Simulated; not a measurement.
# N₂ on a GaSb(111) slab cut from the F-43m phase: a probe moved over the surface at fixed height, part 2 of 2

Aim: map the energy of N₂ on a GaSb(111) slab cut from the F-43m phase (4 atoms of substrate and one adsorbate in a 1 × 1 cell) over two coordinates, and find its wells, ridges and stiffness.

DFT PBE+D3(BJ), scalar-relativistic, plane waves, PAW.

## (7) The run at (2/9, 6/9) of the map's two axes

The COD entry's cell or inner coordinates are ideal or old and differ from later refinements, so a difference from it is no clean test against experiment.

Input file input.yaml:

```yaml
crystal:
  lattice:
    - [4.3343814621, 0.0, 0.0]
    - [-2.1671907311, 3.7536844559, 0.0]
    - [0.0, 0.0, 23.2697422777]
  atoms:
    - { symbol: Sb, position: [0.0, 0.0, 0.1718970478] }
    - { symbol: Ga, position: [0.3333333333, 0.6666666667, 0.2099186081] }
    - { symbol: Sb, position: [0.3333333333, 0.6666666667, 0.3308684825] }
    - { symbol: Ga, position: [0.6666666667, 0.3333333333, 0.3639809232] }
    - { symbol: "N", position: [0.8888888889, 1.0, 0.5229856924] }
    - { symbol: "N", position: [0.8888888889, 1.0, 0.5702573806] }
basis:
  ecutwfc: 420
kpoints:
  mp_grid: { grid: [6, 6, 1] }
hamiltonian:
  xc: pbe
  pseudopotentials: { kind: paw, paw: { folder: soft_1 } }
  dispersion: d3bj
scf:
  occupations: { method: gaussian, width: 0.1 }
output:
  forces: true
  eigenvalues: true
efield:
  axis: 3
  dipole_correction: true
  ramp_width: 0.04
```

Launch:

```bash
dft run input.yaml --threads 1 --pin off --max-ram 3072MiB --backend cpu --events-out ev --progress --plain --runs-dir out
```

Output (excerpt; [...] marks lines left out):

```text
Warning: RAYON_NUM_THREADS=1 ignored (pool sized by the plan → 1); use --threads N
[...]
Pseudopotentials: kind: paw
Pseudopotential: Sb, paw, valence charge 15, recommended cutoff 420 eV (normal), <dir>
Pseudopotential: Ga, paw, valence charge 13, recommended cutoff 420 eV (normal), <dir>
Pseudopotential: N, paw, valence charge 5, recommended cutoff 420 eV (normal), <dir>
Functional definition: PBE
[...]
Crystal: 6 atoms, lattice volume = 378.596 Å³
Basis set: ecut = 420 eV, 7391 PW (Γ), exchange–correlation on 60×60×320 points (8 copies of the dense FFT grid, shifted against one another)
Bands: 40, of which v1, the nominal top of the filled ones, is band 33 counted from 1 (32 counted from 0)
Symmetry: 1 space group operations
Space group: P1 (ITA 1), of the structure as read, at distance tolerance 7.2e-5 Å
k-points: 20 of 36 (time reversal used)
[...]
SCF converged after 14 iterations
Free energy (F): -21303.612572 eV
[...]
E sigma→0 (E₀):  -21303.609367 eV
Entropy (-TS):   -0.006409 eV (-1.068 meV/atom)
Fermi energy:    0.121274 eV
Dipole field:    D = 0.053448 V/Å  (p = 0.111826 e·Å, saw-weighted, corrected)
Work function:   Φ+ = 3.6325 eV   Φ− = 4.8762 eV
Levels:          The Fermi level and band energies are counted from a zero that moves with the ramp; work functions are not
[...]
--- Forces (eV/Å), atoms counted from 1 ---
  atom   1  Sb    -0.00105449    -0.00047352     0.17531728
  atom   2  Ga     0.00016978     0.00011855    -0.14920656
  atom   3  Sb    -0.00123062     0.00039774    -0.00042647
  atom   4  Ga    -0.00141044    -0.00023464     0.01597017
  atom   5  N      0.00657287     0.00015220    -0.39875315
  atom   6  N     -0.00304646     0.00003947     0.35720581
[...]
--- Band table (eV; the first three rows and the last of 20) ---
[...]
```

Wall time 33 s (1 thread of Arm Neoverse V2, shared host); peak memory 0.58 GiB.

Read from this run: work function 3.63 eV (top face), 4.88 eV (bottom face); gap on the mesh 0.03 eV, too small against the smearing to count; dipole along +c 0.112 e·Å per cell.

## (8) Grid point (8/9, 4/9) of the map's two axes

input.yaml: that of step 7 with these lines changed.

```diff
@@ -10,4 +10,4 @@
     - { symbol: Ga, position: [0.6666666667, 0.3333333333, 0.3639809232] }
-    - { symbol: "N", position: [0.8888888889, 1.0, 0.5229856924] }
-    - { symbol: "N", position: [0.8888888889, 1.0, 0.5702573806] }
+    - { symbol: "N", position: [1.5555555556, 0.7777777778, 0.5229856924] }
+    - { symbol: "N", position: [1.5555555556, 0.7777777778, 0.5702573806] }
 basis:
```

Launch:

```bash
dft run input.yaml --threads 1 --pin off --max-ram 3072MiB --backend cpu --events-out ev --progress --plain --runs-dir out
```

Output (excerpt; [...] marks lines left out):

```text
Warning: RAYON_NUM_THREADS=1 ignored (pool sized by the plan → 1); use --threads N
[...]
[... 5 set-up lines as earlier in the session ...]
[...]
Crystal: 6 atoms, lattice volume = 378.596 Å³
Basis set: ecut = 420 eV, 7391 PW (Γ), exchange–correlation on 60×60×320 points (8 copies of the dense FFT grid, shifted against one another)
Bands: 40, of which v1, the nominal top of the filled ones, is band 33 counted from 1 (32 counted from 0)
Symmetry: 2 space group operations
Space group: Cm (ITA 8), of the structure as read, at distance tolerance 7.2e-5 Å
k-points: 13 of 36 (time reversal used)
[...]
SCF converged after 14 iterations
Free energy (F): -21303.605508 eV
[...]
E sigma→0 (E₀):  -21303.602280 eV
Entropy (-TS):   -0.006456 eV (-1.076 meV/atom)
Fermi energy:    0.137598 eV
Dipole field:    D = 0.055270 V/Å  (p = 0.115639 e·Å, saw-weighted, corrected)
Work function:   Φ+ = 3.5924 eV   Φ− = 4.8785 eV
Levels:          The Fermi level and band energies are counted from a zero that moves with the ramp; work functions are not
[...]
--- Forces (eV/Å), atoms counted from 1 ---
  atom   1  Sb    -0.00312584    -0.00180471     0.17219767
  atom   2  Ga     0.00075439     0.00043555    -0.14201927
  atom   3  Sb     0.00042839     0.00024733    -0.01569005
  atom   4  Ga    -0.00280479    -0.00161934     0.00892982
  atom   5  N      0.00807382     0.00466142    -0.38076755
  atom   6  N     -0.00332619    -0.00192037     0.35746561
[...]
--- Band table (eV; the first three rows and the last of 13) ---
[...]
```

Wall time 22 s (1 thread of Arm Neoverse V2, shared host); peak memory 0.52 GiB.

From the log: work function 3.59 eV (top face), 4.88 eV (bottom face); gap on the mesh 0.03 eV, too small against the smearing to count; dipole along +c 0.116 e·Å per cell.

## (9) Point (1/9, 4/9) of the map's two axes

input.yaml: that of step 8 with these lines changed.

```diff
@@ -10,4 +10,4 @@
     - { symbol: Ga, position: [0.6666666667, 0.3333333333, 0.3639809232] }
-    - { symbol: "N", position: [1.5555555556, 0.7777777778, 0.5229856924] }
-    - { symbol: "N", position: [1.5555555556, 0.7777777778, 0.5702573806] }
+    - { symbol: "N", position: [0.7777777778, 0.7777777778, 0.5229856924] }
+    - { symbol: "N", position: [0.7777777778, 0.7777777778, 0.5702573806] }
 basis:
```

Launch:

```bash
dft run input.yaml --threads 1 --pin off --max-ram 3072MiB --backend cpu --events-out ev --progress --plain --runs-dir out
```

Output (excerpt; [...] marks lines left out):

```text
[...]
SCF converged after 14 iterations
Free energy (F): -21303.610232 eV
[...]
E sigma→0 (E₀):  -21303.607010 eV
Entropy (-TS):   -0.006445 eV (-1.074 meV/atom)
Fermi energy:    0.137064 eV
Dipole field:    D = 0.054941 V/Å  (p = 0.114950 e·Å, saw-weighted, corrected)
Work function:   Φ+ = 3.5976 eV   Φ− = 4.8760 eV
Levels:          The Fermi level and band energies are counted from a zero that moves with the ramp; work functions are not
[...]
--- Forces (eV/Å), atoms counted from 1 ---
  atom   1  Sb    -0.00232039    -0.00054868     0.17571002
  atom   2  Ga     0.00052701     0.00003129    -0.14932156
  atom   3  Sb     0.00026684    -0.00247074    -0.00354194
  atom   4  Ga    -0.00191234    -0.00181859     0.01183719
  atom   5  N      0.00577717     0.00939445    -0.39102690
  atom   6  N     -0.00233920    -0.00458708     0.35645443
[...]
--- Band table (eV; the first three rows and the last of 20) ---
[...]
```

It took 34 s on 1 thread of Arm Neoverse V2, shared host; peak memory 0.58 GiB.

From the log: work function 3.60 eV (top face), 4.88 eV (bottom face); gap on the mesh 0.03 eV, too small against the smearing to count; dipole along +c 0.115 e·Å per cell.

## (10) The run at (3/9, 6/9) of the map's two axes

input.yaml: that of step 9 with these lines changed.

```diff
@@ -10,4 +10,4 @@
     - { symbol: Ga, position: [0.6666666667, 0.3333333333, 0.3639809232] }
-    - { symbol: "N", position: [0.7777777778, 0.7777777778, 0.5229856924] }
-    - { symbol: "N", position: [0.7777777778, 0.7777777778, 0.5702573806] }
+    - { symbol: "N", position: [1.0, 1.0, 0.5229856924] }
+    - { symbol: "N", position: [1.0, 1.0, 0.5702573806] }
 basis:
```

Launch:

```bash
dft run input.yaml --threads 1 --pin off --max-ram 3072MiB --backend cpu --events-out ev --progress --plain --runs-dir out
```

Output (excerpt; [...] marks lines left out):

```text
[...]
SCF converged after 14 iterations
Free energy (F): -21303.613444 eV
[...]
E sigma→0 (E₀):  -21303.610247 eV
Entropy (-TS):   -0.006394 eV (-1.066 meV/atom)
Fermi energy:    0.115801 eV
Dipole field:    D = 0.052931 V/Å  (p = 0.110744 e·Å, saw-weighted, corrected)
Work function:   Φ+ = 3.6446 eV   Φ− = 4.8763 eV
Levels:          The Fermi level and band energies are counted from a zero that moves with the ramp; work functions are not
[...]
--- Forces (eV/Å), atoms counted from 1 ---
  atom   1  Sb     0.00000000    -0.00000000     0.17528429
  atom   2  Ga    -0.00000000     0.00000000    -0.14931496
  atom   3  Sb     0.00000000    -0.00000000     0.00083469
  atom   4  Ga     0.00000000    -0.00000000     0.01741729
  atom   5  N     -0.00000000     0.00000000    -0.40139746
  atom   6  N     -0.00000000    -0.00000000     0.35725113
[...]
--- Band table (eV; the first three rows and the last of 7) ---
[...]
```

It took 12 s on 1 thread of Arm Neoverse V2, shared host; peak memory 0.48 GiB.

From the log: work function 3.64 eV (top face), 4.88 eV (bottom face); gap on the mesh 0.03 eV, too small against the smearing to count; dipole along +c 0.111 e·Å per cell.

## (11) The run at (6/9, 3/9) of the map's two axes

input.yaml: that of step 10 with these lines changed.

```diff
@@ -10,4 +10,4 @@
     - { symbol: Ga, position: [0.6666666667, 0.3333333333, 0.3639809232] }
-    - { symbol: "N", position: [1.0, 1.0, 0.5229856924] }
-    - { symbol: "N", position: [1.0, 1.0, 0.5702573806] }
+    - { symbol: "N", position: [1.3333333333, 0.6666666667, 0.5229856924] }
+    - { symbol: "N", position: [1.3333333333, 0.6666666667, 0.5702573806] }
 basis:
```

Launch:

```bash
dft run input.yaml --threads 1 --pin off --max-ram 3072MiB --backend cpu --events-out ev --progress --plain --runs-dir out
```

Output (excerpt; [...] marks lines left out):

```text
Warning: RAYON_NUM_THREADS=1 ignored (pool sized by the plan → 1); use --threads N
[...]
[... 5 set-up lines as earlier in the session ...]
[...]
Crystal: 6 atoms, lattice volume = 378.596 Å³
Basis set: ecut = 420 eV, 7391 PW (Γ), exchange–correlation on 60×60×320 points (8 copies of the dense FFT grid, shifted against one another)
Bands: 40, of which v1, the nominal top of the filled ones, is band 33 counted from 1 (32 counted from 0)
[... 2 set-up lines as earlier in the session ...]
k-points: 7 of 36 (time reversal used)
[...]
SCF converged after 14 iterations
Free energy (F): -21303.603215 eV
[...]
E sigma→0 (E₀):  -21303.599993 eV
Entropy (-TS):   -0.006443 eV (-1.074 meV/atom)
Fermi energy:    0.137296 eV
Dipole field:    D = 0.055350 V/Å  (p = 0.115806 e·Å, saw-weighted, corrected)
Work function:   Φ+ = 3.5913 eV   Φ− = 4.8793 eV
Levels:          The Fermi level and band energies are counted from a zero that moves with the ramp; work functions are not
[...]
--- Forces (eV/Å), atoms counted from 1 ---
  atom   1  Sb     0.00000000    -0.00000000     0.17079671
  atom   2  Ga    -0.00000000     0.00000000    -0.13853354
  atom   3  Sb     0.00000000    -0.00000000    -0.02182271
  atom   4  Ga     0.00000000    -0.00000000     0.00789689
  atom   5  N      0.00000000     0.00000000    -0.37543221
  atom   6  N      0.00000000    -0.00000000     0.35720597
[...]
--- Band table (eV; the first three rows and the last of 7) ---
[...]
```

It took 12 s on 1 thread of Arm Neoverse V2, shared host; peak memory 0.48 GiB.

Read from this run: work function 3.59 eV (top face), 4.88 eV (bottom face); gap on the mesh 0.02 eV, too small against the smearing to count; dipole along +c 0.116 e·Å per cell.

## (12) The map

19 points were computed, 62 more follow by symmetry. Energies in meV, from the lowest computed point:

| position of N5 along the second surface vector, from above Ga4 ↓, position of N5 along the first surface vector, from above Ga4 → | 0/9 | 1/9 | 2/9 | 3/9 | 4/9 | 5/9 | 6/9 | 7/9 | 8/9 |
| --- | --- | --- | --- | --- | --- | --- | --- | --- | --- |
| 8/9 | 8.7 | 7.1 | 4.9 | 3.2 | 2.6 | 3.2 | 4.9 | 7.1 | 8.7 |
| 7/9 | 7.4 | 4.9 | 2.4 | 0.9 | 0.9 | 2.4 | 4.9 | 7.4 | 8.5 |
| 6/9 | 6.1 | 3.2 | 0.9 | 0.0 | 0.9 | 3.2 | 6.1 | 8.2 | 8.2 |
| 5/9 | 5.4 | 2.6 | 0.9 | 0.9 | 2.6 | 5.4 | 8.0 | 9.1 | 8.0 |
| 4/9 | 5.4 | 3.2 | 2.4 | 3.2 | 5.4 | 7.9 | 9.6 | 9.6 | 7.9 |
| 3/9 | 6.1 | 4.9 | 4.9 | 6.1 | 8.0 | 9.6 | 10.2 | 9.6 | 8.0 |
| 2/9 | 7.4 | 7.1 | 7.4 | 8.2 | 9.1 | 9.6 | 9.6 | 9.1 | 8.2 |
| 1/9 | 8.7 | 8.7 | 8.5 | 8.2 | 8.0 | 7.9 | 8.0 | 8.2 | 8.5 |
| 0/9 | 9.3 | 8.7 | 7.4 | 6.1 | 5.4 | 5.4 | 6.1 | 7.4 | 8.7 |

On the same grid, dipole moment (e·Å):

| position of N5 along the second surface vector, from above Ga4 ↓, position of N5 along the first surface vector, from above Ga4 → | 0/9 | 1/9 | 2/9 | 3/9 | 4/9 | 5/9 | 6/9 | 7/9 | 8/9 |
| --- | --- | --- | --- | --- | --- | --- | --- | --- | --- |
| 8/9 | 0.134 | 0.128 | 0.121 | 0.115 | 0.113 | 0.115 | 0.121 | 0.128 | 0.134 |
| 7/9 | 0.127 | 0.121 | 0.115 | 0.112 | 0.112 | 0.115 | 0.121 | 0.127 | 0.129 |
| 6/9 | 0.119 | 0.115 | 0.112 | 0.111 | 0.112 | 0.115 | 0.119 | 0.122 | 0.122 |
| 5/9 | 0.115 | 0.113 | 0.112 | 0.112 | 0.113 | 0.115 | 0.117 | 0.118 | 0.117 |
| 4/9 | 0.115 | 0.115 | 0.115 | 0.115 | 0.115 | 0.116 | 0.116 | 0.116 | 0.116 |
| 3/9 | 0.119 | 0.121 | 0.121 | 0.119 | 0.117 | 0.116 | 0.116 | 0.116 | 0.117 |
| 2/9 | 0.127 | 0.128 | 0.127 | 0.122 | 0.118 | 0.116 | 0.116 | 0.118 | 0.122 |
| 1/9 | 0.134 | 0.134 | 0.129 | 0.122 | 0.117 | 0.116 | 0.117 | 0.122 | 0.129 |
| 0/9 | 0.138 | 0.134 | 0.127 | 0.119 | 0.115 | 0.115 | 0.119 | 0.127 | 0.134 |

Energy (meV) at eleven even steps along the easiest path on the interpolated surface, from (3/9, 6/9) of the map's two axes: 0.0, 0.5, 1.9, 4.1, 6.6, 8.3, 7.9, 5.4, 2.9, 0.9, 0.0.

## (13) What came out

This closing draws on all 2 parts.

| quantity | value |
| --- | --- |
| lowest point | a threefold hollow, (3/9, 6/9) of the map's two axes |
| highest computed point | (6/9, 3/9) of the map's two axes, 10.2 meV above the lowest |
| dipole moment (e·Å) | 0.111 at (3/9, 6/9) of the map's two axes to 0.138 at (0/9, 0/9) of the map's two axes; 0.111 at the lowest point |
| time for all points | 8.5 min on 1 thread, shared host |
| step 4, run with symmetry.detect false, mp_grid.grid [2, 2, 1], ecutwfc left out (against step 3) | +346.0 meV/atom; the gap on the mesh goes from 0.06 to 0.30 eV; the largest force goes from 0.34 to 0.89 eV/Å |

In words: The lowest computed point is at a threefold hollow, (3/9, 6/9) of the map's two axes. The grid shows no other well, apart from its symmetry copies. The highest computed point, a threefold hollow over a second-layer Sb atom, (6/9, 3/9) of the map's two axes, lies 10.2 meV above the lowest. On the interpolated surface the easiest way out of the lowest well to its copy in the next cell or period passes a barrier of about 8.4 meV. The host is rigid and the atom is kept to this plane, so wells and barriers of the map are not those of diffusion. Spin-orbit coupling is left out, which matters for the bands of Sb.
